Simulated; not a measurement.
# Th2N2O (P-3m1): an atom of N hops into a vacancy

Aim: the barrier for N1 to jump 2.91 Å into the empty N site beside it, in a 2×1×1 supercell of Th2N2O (P-3m1) with one N atom removed. Both ends are relaxed, then joined by a climbing-image band.

All numbers below are computed with an electronic-structure code (DFT PBE, scalar-relativistic, plane waves, PAW).

6 further runs of the same task are left out: 6 set aside as unsound or not needed.

### Step 1. The starting structure

The cell holds 9 atoms (N3O2Th4): a = 7.903 Å, b = 3.951 Å, c = 5.988 Å, α = 90.00°, β = 90.00°, γ = 120.00°.

The empty site lies at (0.00, 2.28, 3.90) Å, and N1 starts at (1.98, 1.14, 2.09) Å.

Coordinates:

```xyz
9
Lattice="7.9028 0.0000 0.0000 -1.9757 3.4220 0.0000 0.0000 0.0000 5.9880" Properties=species:S:1:pos:R:3 pbc="T T T"
N     1.9757    1.1407    2.0885
O     0.0000    0.0000    5.9880
Th    0.0000    2.2813    1.5163
Th    1.9757    1.1407    4.4717
N     3.9514    2.2813    3.8995
N     5.9271    1.1407    2.0885
O     3.9514    0.0000    5.9880
Th    3.9514    2.2813    1.5163
Th    5.9271    1.1407    4.4717
```

It repeats 2×1×1 times the cell relaxed before (16.194 Å³/atom at -0.03 GPa).

### Step 2. The perfect supercell

input.yaml reads:

```yaml
crystal:
  lattice:
    - [7.9028101194, -2.0e-10, 0.0]
    - [-1.9757025298, 3.4220171624, 0.0]
    - [0.0, 0.0, 5.9879639422]
  atoms:
    - { symbol: "N", position: [0.1666666667, 0.6666666667, 0.6512240764] }
    - { symbol: "N", position: [0.3333333333, 0.3333333333, 0.3487759236] }
    - { symbol: O, position: [0.0, 0.0, 1.0] }
    - { symbol: Th, position: [0.1666666667, 0.6666666667, 0.2532243418] }
    - { symbol: Th, position: [0.3333333333, 0.3333333333, 0.7467756582] }
    - { symbol: "N", position: [0.6666666667, 0.6666666667, 0.6512240764] }
    - { symbol: "N", position: [0.8333333333, 0.3333333333, 0.3487759236] }
    - { symbol: O, position: [0.5, 0.0, 1.0] }
    - { symbol: Th, position: [0.6666666667, 0.6666666667, 0.2532243418] }
    - { symbol: Th, position: [0.8333333333, 0.3333333333, 0.7467756582] }
basis:
  ecutwfc: 420
  ecutrho_ratio: 4
kpoints:
  mp_grid: { grid: [4, 4, 3] }
hamiltonian:
  xc: pbe
scf:
  occupations: { method: gaussian, width: 0.05 }
output:
  forces: true
  stress: true
  eigenvalues: true
```

On the command line:

```bash
dft run input.yaml --threads 8 --pin off --max-ram 12288MiB --backend cpu --events-out ev --progress --plain --runs-dir out
```

Output:

```text
Warning: RAYON_NUM_THREADS=8 ignored (pool sized by the plan → 8); use --threads N
Engine: dft, aarch64-unknown-linux-gnu
Pseudopotentials: kind: paw
Pseudopotential: N, paw, valence charge 5, recommended cutoff 420 eV (normal), N.paw
Pseudopotential: O, paw, valence charge 6, recommended cutoff 420 eV (normal), O.paw
Pseudopotential: Th, paw, valence charge 12, recommended cutoff 420 eV (normal), Th.paw
Functional definition: PBE
  parameter kappa = 0.804
  parameter beta = 0.06672455060314922
  exchange = pbe_x(kappa = kappa, mu = beta*pi^2/3)
  correlation = pbe_c(beta = beta)
Crystal: 10 atoms, lattice volume = 161.936 Å³
Basis set: ecut = 420 eV, 3143 PW (Γ), exchange–correlation on 108×54×90 points (8 copies of the dense FFT grid, shifted against one another)
Bands: 50, of which v1, the nominal top of the filled ones, is band 40 counted from 1 (39 counted from 0)
Symmetry: 8 space group operations
Space group: P-3m1 (ITA 164), of the structure as read, at distance tolerance 5.5e-5 Å
k-points: 21 of 48
Non-local potential: N, projectors of the file, l = 0: 2, l = 1: 2, l = 2: 1
Non-local potential: O, projectors of the file, l = 0: 2, l = 1: 2, l = 2: 1
Non-local potential: Th, projectors of the file, l = 0: 3, l = 1: 2, l = 2: 2, l = 3: 3
PAW form: soft (Blöchl's): semilocal exchange-correlation on the pseudo side does not see the compensation charge
PAW one-centre angular grid: N, 110 points (default); XC on 64 Gauss nodes
PAW one-centre angular grid: O, 110 points (default); XC on 64 Gauss nodes
PAW one-centre angular grid: Th, 590 points (default); XC on 64 Gauss nodes
Initial density: superposition of atomic densities (neutral atoms: chi_scale 0, normalization atom), corrected by the library's trained network
Initial wavefunctions: pseudopotential atomic-orbital guess
Functional: x = pbe(κ = 0.804, μ = 0.2195149727645171), c = pbe(β = 0.06672455060314922)
SCF iter   1: F=—  HF=-55623.150946 eV  |F-HF|=—  |Δ(HF+E_count)|=         —  Δρ=3.86e-3  dr2=2.62e-2  ethr=1.77e-3  ⟨swp⟩=5.8  Hψ=4625  notcnv=0
preconditioner: auto → Resta (q_TF=auto, 2.426 Å⁻¹)  ε∞=5.2  [insulator: Δε(μ)=2.106 eV  Ē_g=12.019 eV  σ=0.050 eV  W_gap=1.00  n_scr=38 (ndim 8)  ℏωp=24.8 eV  f_vac=0.001  D(μ)=0.00/eV (n_scr^D=0)  ε∞_Penn≈5.2]
SCF iter   2: F=—  HF=-55623.154460 eV  |F-HF|=—  |Δ(HF+E_count)|=   3.51e-3  Δρ=2.24e-3  dr2=4.68e-3  ethr=3.28e-5  ⟨swp⟩=2.0  Hψ=1870  notcnv=0  defer=68
SCF iter   3: F=—  HF=-55623.156189 eV  |F-HF|=—  |Δ(HF+E_count)|=   1.73e-3  Δρ=1.08e-3  dr2=1.78e-3  ethr=5.85e-6  ⟨swp⟩=2.0  Hψ=1686  notcnv=0  defer=31
automatic band count: iteration 3 solves 48 bands in place of 50: the levels show a gap, and the empty bands left out lie too high to hold charge; the band table lists the bands solved (type scf.n_extra_bands for more)
SCF iter   4: F=—  HF=-55623.156917 eV  |F-HF|=—  |Δ(HF+E_count)|=   7.28e-4  Δρ=2.20e-4  dr2=8.61e-5  ethr=2.22e-6  ⟨swp⟩=2.8  Hψ=1706  notcnv=0  defer=31
SCF iter   5: F=—  HF=-55623.157048 eV  |F-HF|=—  |Δ(HF+E_count)|=   1.31e-4  Δρ=1.54e-4  dr2=4.41e-5  ethr=1.08e-7  ⟨swp⟩=2.1  Hψ=1470  notcnv=0  defer=31
SCF iter   6: F=—  HF=-55623.157042 eV  |F-HF|=—  |Δ(HF+E_count)|=   5.57e-6  Δρ=3.95e-5  dr2=2.24e-6  ethr=5.52e-8  ⟨swp⟩=2.0  Hψ=1420  notcnv=0  defer=31
SCF iter   7: F=-55623.157044 eV  HF=-55623.157044 eV  |F-HF|=1.25e-7  |Δ(HF+E_count)|=   2.05e-6  Δρ=7.68e-6  dr2=9.26e-8  ethr=1.25e-10  ⟨swp⟩=11.5  Hψ=5411  notcnv=0
SCF 1 converged in 7 iterations: F = -55623.157044 eV  dr2 = 9.26e-8
SCF converged after 7 iterations
Free energy (F): -55623.157044 eV
Harris-Foulkes:  -55623.157044 eV  (|F-HF|=1.25e-7)
Internal energy: -55623.157044 eV  (E = F + TS)
E sigma→0 (E₀):  -55623.157044 eV
Fermi energy:    14.634732 eV
--- Per-component energies (eV) ---
  E_band       = 155.536354
  E_kinetic    = 1785.042734
  E_local      = -2550.830134  (includes V_loc(G=0)·N_el)
  E_nonlocal   = 915.200630
  E_hartree    = 775.687869
  E_xc         = -1950.382597
  E_vxc        = -1212.726913  (∫ρ·V_xc dr)
  E_paw        = -49018.772672  (= ΣΔE_a)
  E_vpaw       = -332.527934  (= ΣTr[D̂ρ^β])
  E_aug_tail   = 0.005131  (compensation charges beyond the density's cutoff)
  E_ewald      = -5579.108006
  E_smearing   = -0.000000  (= −TS)
  E_closure    = 0.000000  (closes the sum)
  Σ components = -55623.157044   (vs F -55623.157044, Δ=0.00e0)
--- Forces (eV/Å), atoms counted from 1 ---
  atom   1  N     -0.00447766    -0.00258518    -0.00752263
  atom   2  N      0.00447766     0.00258518     0.00752263
  atom   3  O      0.00000000    -0.00000000     0.00000000
  atom   4  Th    -0.00463291    -0.00267481    -0.00375079
  atom   5  Th     0.00463291     0.00267481     0.00375079
  atom   6  N     -0.00447766    -0.00258518    -0.00752263
  atom   7  N      0.00447766     0.00258518     0.00752263
  atom   8  O     -0.00000000    -0.00000000     0.00000000
  atom   9  Th    -0.00463291    -0.00267481    -0.00375079
  atom  10  Th     0.00463291     0.00267481     0.00375079
  max |Σ_I F_I| component: 3.47e-18 eV/Å
--- Stress (GPa, compression-positive) ---
       -0.025273      -0.000271       0.014149
       -0.000271      -0.024960       0.008169
        0.014149       0.008169      -0.018091
  P = ⅓ Tr σ = -0.0228 GPa (-0.228 kbar)
--- Band table (eV; the first three rows and the last of 21) ---
  k-point 0: bands = ["-24.2610", "-24.1474", "-24.1066", "-24.0970", "-4.7272", "-4.7209", "-3.9720", "-3.0922", "-2.7779", "-2.6952", "-2.5685", "-2.1556", "-2.1556", "-2.0129", "-1.8382", "-1.8381", "-1.7096", "-1.6793", "0.9394", "2.0639", "2.8936", "3.1066", "9.7530", "9.7531", "10.1161", "10.1482", "10.2126", "10.5332", "10.8173", "10.8174", "10.8732", "11.3584", "11.7225", "11.8455", "11.8456", "12.2787", "12.5941", "12.6668", "12.7745", "12.7856", "15.6890", "15.7110", "16.1913", "16.1914", "16.4598", "17.1708", "17.1945", "17.2540"]
  k-point 1: bands = ["-24.2248", "-24.1440", "-24.1355", "-24.1088", "-4.8800", "-4.4297", "-4.0882", "-3.3160", "-3.0445", "-2.4433", "-2.1629", "-2.1553", "-2.0944", "-2.0944", "-1.9853", "-1.9019", "-1.9019", "-1.4418", "1.0122", "2.2201", "2.7718", "3.3048", "9.0977", "9.5553", "9.5553", "10.0321", "10.4218", "10.6900", "10.9627", "10.9627", "10.9721", "11.2695", "11.7523", "11.9601", "11.9759", "11.9759", "12.1470", "12.3200", "12.7488", "12.8545", "16.0729", "16.1539", "16.3898", "16.3899", "16.5752", "17.0407", "17.1627", "17.3895"]
  k-point 2: bands = ["-24.2108", "-24.1479", "-24.0965", "-24.0956", "-4.4910", "-4.4395", "-3.8057", "-3.8008", "-3.7702", "-3.1459", "-2.6790", "-2.3782", "-2.2826", "-2.1991", "-1.9168", "-1.8998", "-1.7147", "-1.5818", "2.0554", "2.6383", "2.9587", "3.3141", "9.6992", "10.0914", "10.2458", "10.2516", "10.5631", "10.5810", "10.9731", "11.3535", "11.4732", "11.4985", "11.5443", "11.5711", "12.0164", "12.1296", "12.2392", "12.3092", "12.3433", "13.2597", "15.8670", "16.0060", "16.5111", "16.5300", "16.7359", "16.7647", "17.1757", "17.3579"]
  k-point 20: bands = ["-24.1357", "-24.1357", "-24.1086", "-24.1086", "-4.5800", "-4.5800", "-4.1464", "-4.1464", "-3.5614", "-3.5614", "-2.5665", "-2.5665", "-2.3422", "-2.3422", "-2.0125", "-2.0125", "-1.5872", "-1.5872", "2.9747", "2.9747", "3.2429", "3.2429", "9.5635", "9.5635", "10.0650", "10.0650", "10.5065", "10.5065", "11.3172", "11.3172", "11.4828", "11.4828", "11.6711", "11.6711", "12.2213", "12.2213", "12.3736", "12.3736", "13.2601", "13.2601", "16.1850", "16.1850", "16.6843", "16.6843", "16.8355", "16.8355", "17.3109", "17.3109"]
```

Run time: 3.1 s. Hardware: 8 threads of an Arm CPU, shared host; peak memory 0.81 GiB.

This gives: volume 16.194 Å³/atom, pressure -0.02 GPa, gap on the mesh 2.11 eV.

### Step 3. Relaxing the first end

Changes to input.yaml since step 2:

```diff
@@ -6,3 +6,2 @@
   atoms:
-    - { symbol: "N", position: [0.1666666667, 0.6666666667, 0.6512240764] }
     - { symbol: "N", position: [0.3333333333, 0.3333333333, 0.3487759236] }
@@ -29 +28,4 @@
   eigenvalues: true
+relax:
+  f_tol: 0.03
+  max_steps: 30
```

On the command line:

```bash
dft run input.yaml --threads 8 --pin off --max-ram 12288MiB --backend cpu --events-out ev --progress --plain --runs-dir out
```

Output, shortened:

```text
Warning: output.stress: scf.convergence.dr2_threshold = 1e-7 eV (the SCF's general default) is looser than the 9e-10 eV advised for a printed stress (1e-10 eV for each atom of the cell: 9). What an SCF threshold leaves in a stress goes as its square root, and in the free energy as the [...]
Warning: RAYON_NUM_THREADS=8 ignored (pool sized by the plan → 8); use --threads N
[...]
[... 3 set-up lines as earlier in the session ...]
[...]
relax step   1: F+E_penalty+E_count = -55235.10910662 eV  Δ(F+E_penalty+E_count) = +0.000e0 eV  max|allowed force component| = 1.160e0 eV/Å  Δτ_max = 0.0000 Å  (7 SCF iters, dr2 threshold 2.25e-5 eV, accepted)
[...]
relax step   5: F+E_penalty+E_count = -55235.29151088 eV  Δ(F+E_penalty+E_count) = -9.222e-3 eV  max|allowed force component| = 1.019e-1 eV/Å  Δτ_max = 0.0456 Å  (7 SCF iters, dr2 threshold 1.00e-5 eV, accepted)
[...]
relax step   6: F+E_penalty+E_count = -55235.29423326 eV  Δ(F+E_penalty+E_count) = -2.722e-3 eV  max|allowed force component| = 9.784e-2 eV/Å  Δτ_max = 0.0130 Å  (7 SCF iters, dr2 threshold 1.60e-6 eV, accepted)
```

(Continued in part 2 of 3.)
